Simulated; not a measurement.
# TiAl: a line through a two-coordinate scan, part 2 of 2

Aim: follow the energy of TiAl (P-6m2, No. 187; 2 atoms in the cell) along one coordinate, equal normal strain along x, y and z, with the other held at amplitude of mode 4 (184 cm⁻¹) = 0.00 Å.

DFT LDA, scalar-relativistic, plane waves, PAW. Earlier steps stand in the parts before.

### Step 7. Variant: xc pbesol

input.yaml

```yaml
crystal:
  lattice:
    - [2.8352488416, 0.0, 0.0]
    - [-1.4176244208, 2.4553975229, 0.0]
    - [0.0, 0.0, 4.6289922424]
  atoms:
    - { symbol: Ti, position: [0.0, 0.0, 0.0] }
    - { symbol: Al, position: [0.3333333333, 0.6666666667, 0.5] }
basis:
  ecutwfc: 520.0
kpoints:
  mp_grid: { grid: [18, 18, 10] }
hamiltonian:
  xc: pbesol
scf:
  occupations: { method: gaussian, width: 0.15 }
output:
  forces: true
  eigenvalues: true
  stress: true
```

On the command line:

```
dft run input.yaml --threads 1 --pin off --max-ram 2048MiB --backend cpu --events-out ev --progress --plain --runs-dir out
```

The log of the run (excerpt; [...] marks lines left out):

```text
Warning: RAYON_NUM_THREADS=1 ignored (pool sized by the plan → 1); use --threads N
[...]
Pseudopotentials: kind: paw
Pseudopotential: Ti, paw, valence charge 12, recommended cutoff 420 eV (normal), Ti.paw
Pseudopotential: Al, paw, valence charge 3, recommended cutoff 420 eV (normal), Al.paw
Functional definition: PBEsol
[...]
Crystal: 2 atoms, lattice volume = 32.225 Å³
Basis set: ecut = 520 eV, 869 PW (Γ), exchange–correlation on 48×48×72 points (8 copies of the dense FFT grid, shifted against one another)
Bands: 12, of which v1, the nominal top of the filled ones, is band 8 counted from 1 (7 counted from 0)
Symmetry: 12 space group operations
Space group: P-6m2 (ITA 187), of the structure as read, at distance tolerance 3.2e-5 Å
k-points: 222 of 3240 (time reversal used)
[...]
SCF iter   1: F=—  HF=-2998.971779 eV  |F-HF|=—  |Δ(HF+E_count)|=         —  Δρ=9.50e-3  dr2=4.08e-2  ethr=1.77e-3  ⟨swp⟩=5.0  Hψ=13447  notcnv=0
[...]
SCF iter   6: F=-2998.963407 eV  HF=-2998.963407 eV  |F-HF|=3.86e-9  |Δ(HF+E_count)|=   5.63e-8  Δρ=4.78e-6  dr2=6.39e-9  ethr=6.67e-10  ⟨swp⟩=5.3  Hψ=11221  notcnv=0
[...]
SCF converged after 6 iterations
Free energy (F): -2998.963407 eV
[...]
E sigma→0 (E₀):  -2998.949869 eV
Entropy (-TS):   -0.027075 eV (-13.537 meV/atom)
Fermi energy:    10.790880 eV
[...]
--- Forces (eV/Å), atoms counted from 1 ---
  atom   1  Ti     0.00000000    -0.00000000     0.00000000
  atom   2  Al     0.00000000     0.00000000    -0.00000000
[...]
--- Stress (GPa, compression-positive) ---
        1.041583       0.000000       0.000000
        0.000000       1.041583      -0.000000
        0.000000      -0.000000       0.075200
  P = ⅓ Tr σ = 0.7195 GPa (7.195 kbar)
--- Band table (eV; the first three rows and the last of 222) ---
  k-point 0: bands = ["-45.3916", "-21.8346", "-21.3703", "-21.3703", "1.7135", "8.4501", "8.9434", "12.1136", "12.1136", "13.6757", "13.6757", "14.8519"]
[...]
```

It took 4.5 s on 1 thread of Intel Xeon 6975P-C (Granite Rapids), shared host; peak memory 0.49 GiB.

```csv
run,ending,energy change,pressure (GPa),gap (eV),force (eV/Å),cycles,time
step 6,converged,-,-2.8,0.00,0.00,6,4.4 s
variant,converged,not comparable,0.7,0.00,0.00,6,4.5 s
```

After a change of functional the difference of the totals has no physical meaning; the pressure goes from -2.8 to 0.7 GPa. At this fixed cell a higher pressure means that this functional prefers a larger volume than the reference.

### Step 8. Point (0.00 Å, 1.67 %)

input.yaml

```yaml
crystal:
  lattice:
    - [2.8588688855, 0.0, 0.0]
    - [-1.4294344427, 2.475853081, 0.0]
    - [0.0, 0.0, 4.6675557006]
  atoms:
    - { symbol: Ti, position: [0.0, 0.0, 0.0] }
    - { symbol: Al, position: [0.3333333333, 0.6666666667, 0.5] }
basis:
  ecutwfc: 520.0
kpoints:
  mp_grid: { grid: [18, 18, 10] }
hamiltonian:
  xc: lda
scf:
  occupations: { method: gaussian, width: 0.15 }
output:
  forces: true
  stress: true
  eigenvalues: true
```

On the command line:

```
dft run input.yaml --threads 1 --pin off --max-ram 2048MiB --backend cpu --events-out ev --progress --plain --runs-dir out
```

The log of the run (excerpt; [...] marks lines left out):

```text
[...]
SCF converged after 6 iterations
Free energy (F): -2963.676466 eV
[...]
E sigma→0 (E₀):  -2963.662466 eV
Entropy (-TS):   -0.028000 eV (-14.000 meV/atom)
Fermi energy:    10.305953 eV
[...]
--- Forces (eV/Å), atoms counted from 1 ---
  atom   1  Ti     0.00000000     0.00000000     0.00000000
  atom   2  Al     0.00000000    -0.00000000     0.00000000
[...]
--- Stress (GPa, compression-positive) ---
       -4.947168       0.000000       0.000000
        0.000000      -4.947168       0.000000
        0.000000       0.000000      -6.049872
  P = ⅓ Tr σ = -5.3147 GPa (-53.147 kbar)
--- Band table (eV; the first three rows and the last of 222) ---
  k-point 0: bands = ["-45.6022", "-22.2394", "-21.8033", "-21.8033", "1.3741", "8.0048", "8.5277", "11.5587", "11.5587", "13.0494", "13.0494", "14.2028"]
[...]
```

Run time: 4.7 s. Hardware: 1 thread of Intel Xeon 6975P-C (Granite Rapids), shared host; peak memory 0.48 GiB.

Energy on the map's scale: 28 meV.

### Step 9. Grid point (0.00 Å, 2.50 %)

Changes to input.yaml since step 8:

```diff
@@ -2,5 +2,5 @@
   lattice:
-    - [2.8588688855, 0.0, 0.0]
-    - [-1.4294344427, 2.475853081, 0.0]
-    - [0.0, 0.0, 4.6675557006]
+    - [2.8822077384, 0.0, 0.0]
+    - [-1.4411038692, 2.4960651205, 0.0]
+    - [0.0, 0.0, 4.7056600699]
   atoms:
```

On the command line:

```
dft run input.yaml --threads 1 --pin off --max-ram 2048MiB --backend cpu --events-out ev --progress --plain --runs-dir out
```

The log of the run (excerpt; [...] marks lines left out):

```text
Warning: RAYON_NUM_THREADS=1 ignored (pool sized by the plan → 1); use --threads N
[...]
Pseudopotentials: kind: paw
Pseudopotential: Ti, paw, valence charge 12, recommended cutoff 420 eV (normal), Ti.paw
Pseudopotential: Al, paw, valence charge 3, recommended cutoff 420 eV (normal), Al.paw
Functional definition: SPW92
[...]
Crystal: 2 atoms, lattice volume = 33.853 Å³
Basis set: ecut = 520 eV, 941 PW (Γ)
Bands: 12, of which v1, the nominal top of the filled ones, is band 8 counted from 1 (7 counted from 0)
Symmetry: 12 space group operations
Space group: P-6m2 (ITA 187), of the structure as read, at distance tolerance 3.2e-5 Å
k-points: 222 of 3240 (time reversal used)
[...]
SCF iter   1: F=—  HF=-2963.645961 eV  |F-HF|=—  |Δ(HF+E_count)|=         —  Δρ=6.38e-3  dr2=1.18e-2  ethr=1.77e-3  ⟨swp⟩=5.0  Hψ=13513  notcnv=0
[...]
SCF iter   6: F=-2963.643548 eV  HF=-2963.643548 eV  |F-HF|=1.14e-9  |Δ(HF+E_count)|=   2.06e-8  Δρ=3.08e-6  dr2=2.60e-9  ethr=6.67e-10  ⟨swp⟩=5.1  Hψ=10567  notcnv=0
[...]
SCF converged after 6 iterations
Free energy (F): -2963.643548 eV
[...]
E sigma→0 (E₀):  -2963.629261 eV
Entropy (-TS):   -0.028575 eV (-14.287 meV/atom)
Fermi energy:    9.995122 eV
[...]
--- Forces (eV/Å), atoms counted from 1 ---
  atom   1  Ti     0.00000000    -0.00000000     0.00000000
  atom   2  Al    -0.00000000     0.00000000    -0.00000000
[...]
--- Stress (GPa, compression-positive) ---
       -7.082245       0.000000       0.000000
        0.000000      -7.082245      -0.000000
        0.000000      -0.000000      -8.541040
  P = ⅓ Tr σ = -7.5685 GPa (-75.685 kbar)
--- Band table (eV; the first three rows and the last of 222) ---
  k-point 0: bands = ["-45.9673", "-22.5987", "-22.1893", "-22.1893", "1.1801", "7.7198", "8.2312", "11.2179", "11.2179", "12.6568", "12.6568", "13.7704"]
[...]
```

Wall time 4.7 s (1 thread of Intel Xeon 6975P-C (Granite Rapids), shared host); peak memory 0.49 GiB.

On the map this point reads 60 meV.

### Step 10. Changed: ecutwfc 400 eV, occupations.method tetrahedron, width left out

Changes to input.yaml since step 9:

```diff
@@ -9,3 +9,3 @@
 basis:
-  ecutwfc: 520.0
+  ecutwfc: "400 eV"
 kpoints:
@@ -15,6 +15,6 @@
 scf:
-  occupations: { method: gaussian, width: 0.15 }
+  occupations: { method: tetrahedron }
 output:
   forces: true
+  eigenvalues: true
   stress: true
-  eigenvalues: true
```

On the command line:

```
dft run input.yaml --threads 1 --pin off --max-ram 2048MiB --backend cpu --events-out ev --progress --plain --runs-dir out
```

The log of the run (excerpt; [...] marks lines left out):

```text
Warning: output.forces, output.stress, relax.cell or npt_langevin: where a Kohn–Sham band that disperses or a degenerate level is filled in part under the method tetrahedron, the forces or the stress that this run publishes need not agree with its energy (scf.occupations.method in the [...]
Warning: basis.ecutwfc = 400 eV is below the records' recommended 420 eV, and the density's cutoff is lower with it unless basis.ecutrho_ratio is high enough to keep the records' density cutoff: compare with a run at a higher cutoff
Warning: RAYON_NUM_THREADS=1 ignored (pool sized by the plan → 1); use --threads N
[...]
Pseudopotentials: kind: paw
Pseudopotential: Ti, paw, valence charge 12, recommended cutoff 420 eV (normal), Ti.paw
Pseudopotential: Al, paw, valence charge 3, recommended cutoff 420 eV (normal), Al.paw
Functional definition: SPW92
[...]
Crystal: 2 atoms, lattice volume = 33.853 Å³
Basis set: ecut = 400 eV, 615 PW (Γ)
Bands: 12, of which v1, the nominal top of the filled ones, is band 8 counted from 1 (7 counted from 0)
Symmetry: 12 space group operations
Space group: P-6m2 (ITA 187), of the structure as read, at distance tolerance 3.2e-5 Å
k-points: 222 of 3240 (time reversal used)
[...]
SCF iter   1: F=—  HF=-2963.628414 eV  |F-HF|=—  |Δ(HF+E_count)|=         —  Δρ=6.44e-3  dr2=1.27e-2  ethr=1.77e-3  ⟨swp⟩=5.3  Hψ=13930  notcnv=0
[...]
SCF iter   7: F=-2963.625701 eV  HF=-2963.625701 eV  |F-HF|=2.45e-9  |Δ(HF+E_count)|=   4.59e-7  Δρ=2.14e-6  dr2=3.29e-9  ethr=6.67e-10  ⟨swp⟩=4.6  Hψ=8285  notcnv=0
[...]
SCF converged after 7 iterations
Stability not checked: this state was not tested for a lower state beside it, because cold or Methfessel-Paxton smearing, or corrected tetrahedra, fill the levels in a way that the test cannot read (fill_not_monotonic; see scf.lower_state_search)
Free energy (F): -2963.625701 eV
[...]
E sigma→0 (E₀):  -2963.625701 eV
Entropy (-TS):   -0.000005 eV (-0.003 meV/atom)
Fermi energy:    9.984999 eV
[...]
--- Forces (eV/Å), atoms counted from 1 ---
  atom   1  Ti     0.00000000    -0.00000000     0.00000000
  atom   2  Al    -0.00000000     0.00000000    -0.00000000
[...]
--- Stress (GPa, compression-positive) ---
       -7.201148       0.000000       0.000000
        0.000000      -7.201148      -0.000000
        0.000000      -0.000000      -8.326528
  P = ⅓ Tr σ = -7.5763 GPa (-75.763 kbar)
--- Band table (eV; the first three rows and the last of 222) ---
  k-point 0: bands = ["-45.9719", "-22.5996", "-22.1951", "-22.1951", "1.1810", "7.7192", "8.2321", "11.2131", "11.2131", "12.6540", "12.6540", "13.7703"]
[...]
```

Run time: 3.6 s. Hardware: 1 thread of Intel Xeon 6975P-C (Granite Rapids), shared host; peak memory 0.44 GiB.

```csv
run,ending,energy change,pressure (GPa),gap (eV),force (eV/Å),cycles,time
step 9,converged,0,-7.6,0.00,0.00,6,4.7 s
variant,converged,+1.8 meV/atom (σ→0),-7.6,0.00,0.00,7,3.6 s
```

Changing the cutoff and smearing moves the energy by +1.8 meV/atom (σ→0 values). More than one kind of setting changed, and this run alone doesn't tell their shares apart. The log warns that the cutoff is under what these potentials recommend, so the shift holds truncation error.

### Step 11. What came out

This closing draws on all 2 parts.

```
equal normal strain along x, y and z (%)  step  energy (meV)  slope (meV per %)  pressure (GPa)
                                   −2.50     3            70                −58            10.4
                                   −1.67     4            31                −37             6.6
                                   −0.83     5             7                −18             3.1
                                    0.00     –             0                  0             0.0
                                    0.83     6             7                 17            −2.8
                                    1.67     8            28                 32            −5.3
                                    2.50     9            60                 47            −7.6
```

Energies count from the relaxed high-symmetry cell. Rows without a step come from runs not printed here or follow by symmetry. Slopes come from the forces (and the stress, where the cell changes), not from differences of energies.

```csv
run,outcome
"step 7, run with xc pbesol (against step 6)",converged; the pressure goes from -2.8 to 0.7 GPa
"step 10, run with ecutwfc 400 eV, occupations.method tetrahedron, width left out (against step 9)",+1.8 meV/atom
```

What this shows: The lowest point of the line is at 0.00 %, 0 meV from the zero. A fit to energies and slopes at the lowest point and its two neighbours puts the minimum at 0.008 %, with a curvature of about 21 meV per %². The highest point computed, at −2.50 %, lies 70 meV above the lowest. This is one cut through a surface in two coordinates; it holds the lowest point sampled, which need not be a minimum. With the other coordinates free, the energies away from the reference would be the same or lower.
